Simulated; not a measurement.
# CHGaN (quartet): wB97M-V, B2PLYP, PBE-QIDH, RPA-PBE over vertical spin and charge gaps and displaced geometries, cc-pVDZ

Aim: run CHGaN (quartet) with these functionals over vertical spin and charge gaps and displaced geometries, and hold them against the top wave-function level at the same points.

Program: an electronic-structure code, Gaussian basis. Level of theory: cc-pVDZ, all electrons in the functionals, frozen cores in the correlation of double hybrids and RPA. These are calculated values, not measurements.

The runs, in order: wB97M-V, B2PLYP, PBE-QIDH, RPA-PBE, at charge 0, quartet; charge 0, doublet; charge 0, sextet; charge 1, triplet; charge 1, quintet; displaced geometry v1; displaced geometry v2 (not every functional at every point).

31 further runs of the same task are left out: 5 for a known fault of the program, 18 that didn't finish, 8 set aside as unsound or not needed. Runs told in other sessions of the task aren't counted.

## 1. The system

The geometry is a PBE0/def2-TZVP stationary point (not a proven minimum). No spin-orbit coupling is included. The filled d shell of Ga may be among the frozen orbitals whatever the setting's name suggests.

4 atoms, charge 0, spin multiplicity 4.

Atoms are counted from 1 here; the program's logs count them from 0.

Bond lengths: C1–N2 1.205 Å, C1–H4 1.088 Å, N2–Ga3 1.781 Å. Angles: N2–C1–H4 136.7°, C1–N2–Ga3 172.1°.

No dispersion term is added; wB97M-V holds VV10 nonlocal correlation.

The geometry shown and the zero of energy belong to the point charge 0, quartet. The yardstick, UCCSD(T), and other wave-function levels (R restricted, U unrestricted, valence and pair active spaces) come from earlier runs.

## 2. wB97M-V, charge 0, quartet

in.yaml reads:

```yaml
crystal:
  periodic: [false, false, false]
  atoms:
    - {symbol: C, position_ang: [-0.000013, -0.230756, 0.823313]}
    - {symbol: N, position_ang: [0.000044, -0.079578, -0.372411]}
    - {symbol: Ga, position_ang: [0.000002, -0.100506, -2.152825]}
    - {symbol: H, position_ang: [-0.000033, 0.410841, 1.701924]}
basis:
  gaussian: {orbitals: cc-pVDZ}
magnetization: {spin_polarized: true, initial_magnetization: 3}
hamiltonian: {xc: {name: wB97M-V}}
output: {orbitals: {seedname: orbitals}}
```

Launch:

```console
> dft run in.yaml --threads 1 --pin off --events-out ev --progress --plain --max-ram 2393MiB
```

Log, shortened:

```text
Functional definition: wB97M-V
  name "wB97M-V"
  cite "Mardirossian & Head-Gordon, J. Chem. Phys. 144, 214110 (2016) doi:10.1063/1.4952647"
  cite "Becke, J. Chem. Phys. 107, 8554 (1997) doi:10.1063/1.475007"
  cite "Vydrov & Van Voorhis, J. Chem. Phys. 133, 244103 (2010) doi:10.1063/1.3521275"
  # Of w^i u^j: cxij and so on, Table III.
[...]
  gx(w, u) = 1 - cx + cx01*u + cx10*w
  gss(w, u) = css00 + css04*u^4 + css10*w + css20*w^2 + css43*w^4*u^3
  gos(w, u) = cos00 + cos10*w + (cos20 + cos21*u)*w^2 + (cos60 + cos61*u)*w^6
[...]
      + integral(e_c_pw_mod_opposite_spin*gos(b97_w_opposite, b97_u_opposite)) + vv10(b, c)
637 factors; integrals over basis functions are off by at most 1.2e-3 eV
169 factors; integrals over basis functions are off by at most 7.4e-6 eV
[...]
mean field -54911.73368951 eV, -2017.9689925795 hartree, gradient 1.7e-5 eV, S^2 3.775252; 4 other end points of the search recorded, 0 dependent functions left out
reference -54911.73372169 eV, -2017.9689937622 hartree; 24, 21 occupied and 36, 39 virtual orbitals, 637 factors
Total energy: -54911.73372169 eV, -2017.9689937622 hartree
```

Run time: 13 s. Hardware: 1 thread of AMD EPYC 7B13, shared host; peak memory 0.27 GiB.

From the report: ⟨S²⟩ of the determinant 3.775 (pure quartet: 3.75).

## 3. wB97M-V, charge 0, doublet

in.yaml: that of step 2 with these lines changed.

```diff
@@ -9,4 +9,4 @@
   gaussian: {orbitals: cc-pVDZ}
-magnetization: {spin_polarized: true, initial_magnetization: 3}
+magnetization: {spin_polarized: true, initial_magnetization: 1}
 hamiltonian: {xc: {name: wB97M-V}}
-output: {orbitals: {seedname: orbitals}}
+output: {forces: true, orbitals: {seedname: orbitals}}
```

The command is unchanged.

Log, shortened:

```text
Functional definition: wB97M-V
  name "wB97M-V"
  cite "Mardirossian & Head-Gordon, J. Chem. Phys. 144, 214110 (2016) doi:10.1063/1.4952647"
  cite "Becke, J. Chem. Phys. 107, 8554 (1997) doi:10.1063/1.475007"
  cite "Vydrov & Van Voorhis, J. Chem. Phys. 133, 244103 (2010) doi:10.1063/1.3521275"
  # Of w^i u^j: cxij and so on, Table III.
[...]
  gx(w, u) = 1 - cx + cx01*u + cx10*w
  gss(w, u) = css00 + css04*u^4 + css10*w + css20*w^2 + css43*w^4*u^3
  gos(w, u) = cos00 + cos10*w + (cos20 + cos21*u)*w^2 + (cos60 + cos61*u)*w^6
[...]
      + integral(e_c_pw_mod_opposite_spin*gos(b97_w_opposite, b97_u_opposite)) + vv10(b, c)
637 factors; integrals over basis functions are off by at most 1.2e-3 eV
169 factors; integrals over basis functions are off by at most 7.4e-6 eV
[...]
mean field -54914.75644133 eV, -2018.0800766602 hartree, gradient 3.4e-5 eV, S^2 0.755113; 2 other end points of the search recorded, 0 dependent functions left out
[...]
reference -54914.75647684 eV, -2018.0800779649 hartree; 23, 22 occupied and 37, 38 virtual orbitals, 637 factors
Total energy: -54914.75647684 eV, -2018.0800779649 hartree
Atom 0 at    -0.000013    -0.230756     0.823313 Å, force    -0.000042    -1.128841     0.691843 eV/Å
Atom 1 at     0.000044    -0.079578    -0.372411 Å, force     0.000087     0.448268     1.996599 eV/Å
Atom 2 at     0.000002    -0.100506    -2.152825 Å, force    -0.000053    -0.014068    -3.010159 eV/Å
Atom 3 at    -0.000033     0.410841     1.701924 Å, force     0.000009     0.694641     0.321717 eV/Å
Dipole moment:    -0.000002     0.128498     0.256094 e Å
```

Run time: 11 s. Hardware: 1 thread of AMD EPYC 7B13, shared host; peak memory 0.27 GiB.

From the report: ⟨S²⟩ of the determinant 0.755 (pure doublet: 0.75).

From charge 0, quartet: -3.023 eV.

## 4. wB97M-V, charge 0, sextet

in.yaml: that of step 3 with these lines changed.

```diff
@@ -9,3 +9,3 @@
   gaussian: {orbitals: cc-pVDZ}
-magnetization: {spin_polarized: true, initial_magnetization: 1}
+magnetization: {spin_polarized: true, initial_magnetization: 5}
 hamiltonian: {xc: {name: wB97M-V}}
```

Launched as before.

Log, shortened:

```text
Functional definition: wB97M-V
  name "wB97M-V"
  cite "Mardirossian & Head-Gordon, J. Chem. Phys. 144, 214110 (2016) doi:10.1063/1.4952647"
  cite "Becke, J. Chem. Phys. 107, 8554 (1997) doi:10.1063/1.475007"
  cite "Vydrov & Van Voorhis, J. Chem. Phys. 133, 244103 (2010) doi:10.1063/1.3521275"
  # Of w^i u^j: cxij and so on, Table III.
[...]
  gx(w, u) = 1 - cx + cx01*u + cx10*w
  gss(w, u) = css00 + css04*u^4 + css10*w + css20*w^2 + css43*w^4*u^3
  gos(w, u) = cos00 + cos10*w + (cos20 + cos21*u)*w^2 + (cos60 + cos61*u)*w^6
[...]
      + integral(e_c_pw_mod_opposite_spin*gos(b97_w_opposite, b97_u_opposite)) + vv10(b, c)
637 factors; integrals over basis functions are off by at most 1.2e-3 eV
169 factors; integrals over basis functions are off by at most 7.4e-6 eV
[...]
mean field -54905.77558315 eV, -2017.7500362095 hartree, gradient 1.1e-5 eV, S^2 8.759322; 4 other end points of the search recorded, 0 dependent functions left out
[...]
reference -54905.77561470 eV, -2017.7500373687 hartree; 25, 20 occupied and 35, 40 virtual orbitals, 637 factors
Total energy: -54905.77561470 eV, -2017.7500373687 hartree
Atom 0 at    -0.000013    -0.230756     0.823313 Å, force    -0.000459    -3.009011    10.709889 eV/Å
Atom 1 at     0.000044    -0.079578    -0.372411 Å, force     0.000431     1.840590    -7.892566 eV/Å
Atom 2 at     0.000002    -0.100506    -2.152825 Å, force     0.000000     0.111939    -2.728135 eV/Å
Atom 3 at    -0.000033     0.410841     1.701924 Å, force     0.000029     1.056482    -0.089188 eV/Å
Dipole moment:    -0.000013     0.094037     0.320479 e Å
```

Wall time 19 s (1 thread of AMD EPYC 7B13, shared host); peak memory 0.27 GiB.

From the report: ⟨S²⟩ of the determinant 8.759 (pure sextet: 8.75).

From charge 0, quartet: +5.958 eV.

## 5. wB97M-V, charge 1, triplet

in.yaml: that of step 4 with these lines changed.

```diff
@@ -9,4 +9,5 @@
   gaussian: {orbitals: cc-pVDZ}
-magnetization: {spin_polarized: true, initial_magnetization: 5}
+total_charge: 1
+magnetization: {spin_polarized: true, initial_magnetization: 2}
 hamiltonian: {xc: {name: wB97M-V}}
-output: {forces: true, orbitals: {seedname: orbitals}}
+output: {orbitals: {seedname: orbitals}}
```

Same command.

Log, shortened:

```text
Functional definition: wB97M-V
  name "wB97M-V"
  cite "Mardirossian & Head-Gordon, J. Chem. Phys. 144, 214110 (2016) doi:10.1063/1.4952647"
  cite "Becke, J. Chem. Phys. 107, 8554 (1997) doi:10.1063/1.475007"
  cite "Vydrov & Van Voorhis, J. Chem. Phys. 133, 244103 (2010) doi:10.1063/1.3521275"
  # Of w^i u^j: cxij and so on, Table III.
[...]
  gx(w, u) = 1 - cx + cx01*u + cx10*w
  gss(w, u) = css00 + css04*u^4 + css10*w + css20*w^2 + css43*w^4*u^3
  gos(w, u) = cos00 + cos10*w + (cos20 + cos21*u)*w^2 + (cos60 + cos61*u)*w^6
[...]
      + integral(e_c_pw_mod_opposite_spin*gos(b97_w_opposite, b97_u_opposite)) + vv10(b, c)
637 factors; integrals over basis functions are off by at most 1.2e-3 eV
169 factors; integrals over basis functions are off by at most 7.4e-6 eV
[...]
mean field -54905.57483386 eV, -2017.7426588092 hartree, gradient 7.9e-6 eV, S^2 2.015547; 2 other end points of the search recorded, 0 dependent functions left out
reference -54905.57487008 eV, -2017.7426601402 hartree; 23, 21 occupied and 37, 39 virtual orbitals, 637 factors
Total energy: -54905.57487008 eV, -2017.7426601402 hartree
```

Run time: 11 s. Hardware: 1 thread of AMD EPYC 7B13, shared host; peak memory 0.26 GiB.

From the report: ⟨S²⟩ of the determinant 2.016 (pure triplet: 2.00).

From charge 0, quartet: +6.159 eV.

## 6. wB97M-V, charge 1, quintet

in.yaml: that of step 5 with these lines changed.

```diff
@@ -10,3 +10,3 @@
 total_charge: 1
-magnetization: {spin_polarized: true, initial_magnetization: 2}
+magnetization: {spin_polarized: true, initial_magnetization: 4}
 hamiltonian: {xc: {name: wB97M-V}}
```

The command is unchanged.

Log, shortened:

```text
Functional definition: wB97M-V
  name "wB97M-V"
  cite "Mardirossian & Head-Gordon, J. Chem. Phys. 144, 214110 (2016) doi:10.1063/1.4952647"
  cite "Becke, J. Chem. Phys. 107, 8554 (1997) doi:10.1063/1.475007"
  cite "Vydrov & Van Voorhis, J. Chem. Phys. 133, 244103 (2010) doi:10.1063/1.3521275"
  # Of w^i u^j: cxij and so on, Table III.
[...]
  gx(w, u) = 1 - cx + cx01*u + cx10*w
  gss(w, u) = css00 + css04*u^4 + css10*w + css20*w^2 + css43*w^4*u^3
  gos(w, u) = cos00 + cos10*w + (cos20 + cos21*u)*w^2 + (cos60 + cos61*u)*w^6
[...]
      + integral(e_c_pw_mod_opposite_spin*gos(b97_w_opposite, b97_u_opposite)) + vv10(b, c)
637 factors; integrals over basis functions are off by at most 1.2e-3 eV
169 factors; integrals over basis functions are off by at most 7.4e-6 eV
[...]
mean field -54900.26310853 eV, -2017.5474565036 hartree, gradient 1.5e-5 eV, S^2 6.011170; 4 other end points of the search recorded, 0 dependent functions left out
reference -54900.26314330 eV, -2017.5474577816 hartree; 24, 20 occupied and 36, 40 virtual orbitals, 637 factors
Total energy: -54900.26314330 eV, -2017.5474577816 hartree
```

Run time: 15 s. Hardware: 1 thread of AMD EPYC 7B13, shared host; peak memory 0.27 GiB.

From the report: ⟨S²⟩ of the determinant 6.011 (pure quintet: 6.00).

From charge 0, quartet: +11.471 eV.

## 7. wB97M-V, displaced geometry v1

in.yaml reads:

```yaml
crystal:
  periodic: [false, false, false]
  atoms:
    - {symbol: C, position_ang: [0.002324, -0.232601, 0.845534]}
    - {symbol: N, position_ang: [0.001548, -0.097565, -0.361344]}
    - {symbol: Ga, position_ang: [0.049470, -0.059183, -2.184371]}
    - {symbol: H, position_ang: [-0.053342, 0.389349, 1.700181]}
basis:
  gaussian: {orbitals: cc-pVDZ}
magnetization: {spin_polarized: true, initial_magnetization: 3}
hamiltonian: {xc: {name: wB97M-V}}
output: {forces: true, orbitals: {seedname: orbitals}}
```

Launched as before.

Log, shortened:

```text
Functional definition: wB97M-V
  name "wB97M-V"
  cite "Mardirossian & Head-Gordon, J. Chem. Phys. 144, 214110 (2016) doi:10.1063/1.4952647"
  cite "Becke, J. Chem. Phys. 107, 8554 (1997) doi:10.1063/1.475007"
  cite "Vydrov & Van Voorhis, J. Chem. Phys. 133, 244103 (2010) doi:10.1063/1.3521275"
  # Of w^i u^j: cxij and so on, Table III.
[...]
  gx(w, u) = 1 - cx + cx01*u + cx10*w
  gss(w, u) = css00 + css04*u^4 + css10*w + css20*w^2 + css43*w^4*u^3
  gos(w, u) = cos00 + cos10*w + (cos20 + cos21*u)*w^2 + (cos60 + cos61*u)*w^6
[...]
      + integral(e_c_pw_mod_opposite_spin*gos(b97_w_opposite, b97_u_opposite)) + vv10(b, c)
637 factors; integrals over basis functions are off by at most 1.1e-3 eV
169 factors; integrals over basis functions are off by at most 7.9e-6 eV
[...]
mean field -54911.70132684 eV, -2017.9678032735 hartree, gradient 4.6e-5 eV, S^2 3.776092; 4 other end points of the search recorded, 0 dependent functions left out
[...]
reference -54911.70135892 eV, -2017.9678044523 hartree; 24, 21 occupied and 36, 39 virtual orbitals, 637 factors
Total energy: -54911.70135892 eV, -2017.9678044523 hartree
Atom 0 at     0.002324    -0.232601     0.845534 Å, force     0.070303    -0.910859    -1.883503 eV/Å
Atom 1 at     0.001548    -0.097565    -0.361344 Å, force     0.043330     0.070115     0.216695 eV/Å
Atom 2 at     0.049470    -0.059183    -2.184371 Å, force    -0.028478    -0.050382     0.526824 eV/Å
Atom 3 at    -0.053342     0.389349     1.700181 Å, force    -0.085156     0.891127     1.139984 eV/Å
Dipole moment:    -0.004803     0.136760     0.034759 e Å
```

It took 13 s on 1 thread of AMD EPYC 7B13, shared host; peak memory 0.27 GiB.

From the report: ⟨S²⟩ of the determinant 3.776 (pure quartet: 3.75).

From charge 0, quartet: +0.032 eV.

## 8. wB97M-V, displaced geometry v2

in.yaml reads:

```yaml
crystal:
  periodic: [false, false, false]
  atoms:
    - {symbol: C, position_ang: [0.064555, -0.207007, 0.814154]}
    - {symbol: N, position_ang: [-0.100262, -0.047456, -0.369976]}
    - {symbol: Ga, position_ang: [-0.023683, -0.100807, -2.158570]}
    - {symbol: H, position_ang: [0.059390, 0.355270, 1.714393]}
basis:
  gaussian: {orbitals: cc-pVDZ}
magnetization: {spin_polarized: true, initial_magnetization: 3}
hamiltonian: {xc: {name: wB97M-V}}
output: {orbitals: {seedname: orbitals}}
```

The command is unchanged.

Log, shortened:

```text
Functional definition: wB97M-V
  name "wB97M-V"
  cite "Mardirossian & Head-Gordon, J. Chem. Phys. 144, 214110 (2016) doi:10.1063/1.4952647"
  cite "Becke, J. Chem. Phys. 107, 8554 (1997) doi:10.1063/1.475007"
  cite "Vydrov & Van Voorhis, J. Chem. Phys. 133, 244103 (2010) doi:10.1063/1.3521275"
  # Of w^i u^j: cxij and so on, Table III.
[...]
  gx(w, u) = 1 - cx + cx01*u + cx10*w
  gss(w, u) = css00 + css04*u^4 + css10*w + css20*w^2 + css43*w^4*u^3
  gos(w, u) = cos00 + cos10*w + (cos20 + cos21*u)*w^2 + (cos60 + cos61*u)*w^6
[...]
      + integral(e_c_pw_mod_opposite_spin*gos(b97_w_opposite, b97_u_opposite)) + vv10(b, c)
637 factors; integrals over basis functions are off by at most 1.1e-3 eV
169 factors; integrals over basis functions are off by at most 7.5e-6 eV
[...]
mean field -54911.68774908 eV, -2017.9673042998 hartree, gradient 4.2e-5 eV, S^2 3.776160; 4 other end points of the search recorded, 0 dependent functions left out
reference -54911.68778123 eV, -2017.9673054814 hartree; 24, 21 occupied and 36, 39 virtual orbitals, 637 factors
Total energy: -54911.68778123 eV, -2017.9673054814 hartree
```

Wall time 13 s (1 thread of AMD EPYC 7B13, shared host); peak memory 0.27 GiB.

From the report: ⟨S²⟩ of the determinant 3.776 (pure quartet: 3.75).

From charge 0, quartet: +0.046 eV.

## 9. B2PLYP, charge 0, quartet

in.yaml reads:

```yaml
crystal:
  periodic: [false, false, false]
  atoms:
    - {symbol: C, position_ang: [-0.000013, -0.230756, 0.823313]}
    - {symbol: N, position_ang: [0.000044, -0.079578, -0.372411]}
    - {symbol: Ga, position_ang: [0.000002, -0.100506, -2.152825]}
    - {symbol: H, position_ang: [-0.000033, 0.410841, 1.701924]}
basis:
  gaussian: {orbitals: cc-pVDZ}
magnetization: {spin_polarized: true, initial_magnetization: 3}
hamiltonian: {xc: {name: B2PLYP}}
correlation: {electrons: outside_noble_gas}
```

The command is unchanged.

Log, shortened:

```text
Functional definition: B2PLYP
  name "B2PLYP"
  cite "Grimme, J. Chem. Phys. 124, 034108 (2006) doi:10.1063/1.2148954"
  cite "Becke, Phys. Rev. A 38, 3098 (1988) doi:10.1103/PhysRevA.38.3098"
  cite "Lee, Yang & Parr, Phys. Rev. B 37, 785 (1988) doi:10.1103/PhysRevB.37.785"
[...]
637 factors; integrals over basis functions are off by at most 1.2e-3 eV
[...]
mean field -54898.89731295 eV, -2017.4972644417 hartree, gradient 5.5e-6 eV, S^2 3.796668; 5 other end points of the search recorded, 0 dependent functions left out
16 core orbitals not correlated, not the lowest: weight in the atoms' cores, before any rotation towards them, 0.643 or more for the frozen orbitals, at most 0.382 for the correlated occupied ones
reference -54898.89743394 eV, -2017.4972688882 hartree; 8, 5 occupied and 36, 39 virtual orbitals, 637 factors
second order -10.69610209 eV of doubles, -0.00000000 eV of singles
Total energy: -54901.78538151 eV, -2017.6033990037 hartree
```

Wall time 6 s (1 thread of AMD EPYC 7B13, shared host).

From the report: ⟨S²⟩ of the determinant 3.797 (pure quartet: 3.75).

## 10. B2PLYP, charge 0, doublet

in.yaml: that of step 9 with these lines changed.

```diff
@@ -9,3 +9,3 @@
   gaussian: {orbitals: cc-pVDZ}
-magnetization: {spin_polarized: true, initial_magnetization: 3}
+magnetization: {spin_polarized: true, initial_magnetization: 1}
 hamiltonian: {xc: {name: B2PLYP}}
```

Launched as before.

Log, shortened:

```text
Functional definition: B2PLYP
  name "B2PLYP"
  cite "Grimme, J. Chem. Phys. 124, 034108 (2006) doi:10.1063/1.2148954"
  cite "Becke, Phys. Rev. A 38, 3098 (1988) doi:10.1103/PhysRevA.38.3098"
  cite "Lee, Yang & Parr, Phys. Rev. B 37, 785 (1988) doi:10.1103/PhysRevB.37.785"
[...]
637 factors; integrals over basis functions are off by at most 1.2e-3 eV
[...]
mean field -54901.65384513 eV, -2017.5985651308 hartree, gradient 4.3e-6 eV, S^2 0.757731; 2 other end points of the search recorded, 0 dependent functions left out
16 core orbitals not correlated, not the lowest: weight in the atoms' cores, before any rotation towards them, 0.850 or more for the frozen orbitals, at most 0.175 for the correlated occupied ones
reference -54901.65396375 eV, -2017.5985694902 hartree; 7, 6 occupied and 37, 38 virtual orbitals, 637 factors
second order -10.91118567 eV of doubles, -0.00000000 eV of singles
Total energy: -54904.59998388 eV, -2017.7068337330 hartree
```

Wall time 3.2 s (1 thread of AMD EPYC 7B13, shared host).

From the report: ⟨S²⟩ of the determinant 0.758 (pure doublet: 0.75).

From charge 0, quartet: -2.815 eV.

## 11. B2PLYP, charge 0, sextet

in.yaml: that of step 10 with these lines changed.

```diff
@@ -9,3 +9,3 @@
   gaussian: {orbitals: cc-pVDZ}
-magnetization: {spin_polarized: true, initial_magnetization: 1}
+magnetization: {spin_polarized: true, initial_magnetization: 5}
 hamiltonian: {xc: {name: B2PLYP}}
```

The command is unchanged.

Log, shortened:

```text
Functional definition: B2PLYP
  name "B2PLYP"
  cite "Grimme, J. Chem. Phys. 124, 034108 (2006) doi:10.1063/1.2148954"
  cite "Becke, Phys. Rev. A 38, 3098 (1988) doi:10.1103/PhysRevA.38.3098"
  cite "Lee, Yang & Parr, Phys. Rev. B 37, 785 (1988) doi:10.1103/PhysRevB.37.785"
[...]
637 factors; integrals over basis functions are off by at most 1.2e-3 eV
[...]
mean field -54893.60712214 eV, -2017.3028535154 hartree, gradient 4.8e-6 eV, S^2 8.765736; 5 other end points of the search recorded, 0 dependent functions left out
16 core orbitals not correlated, not the lowest: weight in the atoms' cores, before any rotation towards them, 0.782 or more for the frozen orbitals, at most 0.275 for the correlated occupied ones
reference -54893.60724042 eV, -2017.3028578621 hartree; 9, 4 occupied and 35, 40 virtual orbitals, 637 factors
second order -8.10571408 eV of doubles, -0.00000000 eV of singles
Total energy: -54895.79578322 eV, -2017.3832853266 hartree
```

Run time: 6 s. Hardware: 1 thread of AMD EPYC 7B13, shared host.

From the report: ⟨S²⟩ of the determinant 8.766 (pure sextet: 8.75).

From charge 0, quartet: +5.990 eV.

## 12. B2PLYP, charge 1, triplet

in.yaml: that of step 11 with these lines changed.

```diff
@@ -9,3 +9,4 @@
   gaussian: {orbitals: cc-pVDZ}
-magnetization: {spin_polarized: true, initial_magnetization: 5}
+total_charge: 1
+magnetization: {spin_polarized: true, initial_magnetization: 2}
 hamiltonian: {xc: {name: B2PLYP}}
```

Launched as before.

Log, shortened:

```text
Functional definition: B2PLYP
  name "B2PLYP"
  cite "Grimme, J. Chem. Phys. 124, 034108 (2006) doi:10.1063/1.2148954"
  cite "Becke, Phys. Rev. A 38, 3098 (1988) doi:10.1103/PhysRevA.38.3098"
  cite "Lee, Yang & Parr, Phys. Rev. B 37, 785 (1988) doi:10.1103/PhysRevB.37.785"
[...]
637 factors; integrals over basis functions are off by at most 1.2e-3 eV
[...]
mean field -54892.89825310 eV, -2017.2768030587 hartree, gradient 6.4e-6 eV, S^2 2.027059; 3 other end points of the search recorded, 0 dependent functions left out
16 core orbitals not correlated: weight in the atoms' cores, before any rotation towards them, 0.752 or more for the frozen orbitals, at most 0.240 for the correlated occupied ones
reference -54892.89837827 eV, -2017.2768076586 hartree; 7, 5 occupied and 37, 39 virtual orbitals, 637 factors
second order -10.30206275 eV of doubles, -0.00000000 eV of singles
Total energy: -54895.67993521 eV, -2017.3790279908 hartree
```

Run time: 4.6 s. Hardware: 1 thread of AMD EPYC 7B13, shared host.

From the report: ⟨S²⟩ of the determinant 2.027 (pure triplet: 2.00).

From charge 0, quartet: +6.105 eV.

[end of part 1 of 2]
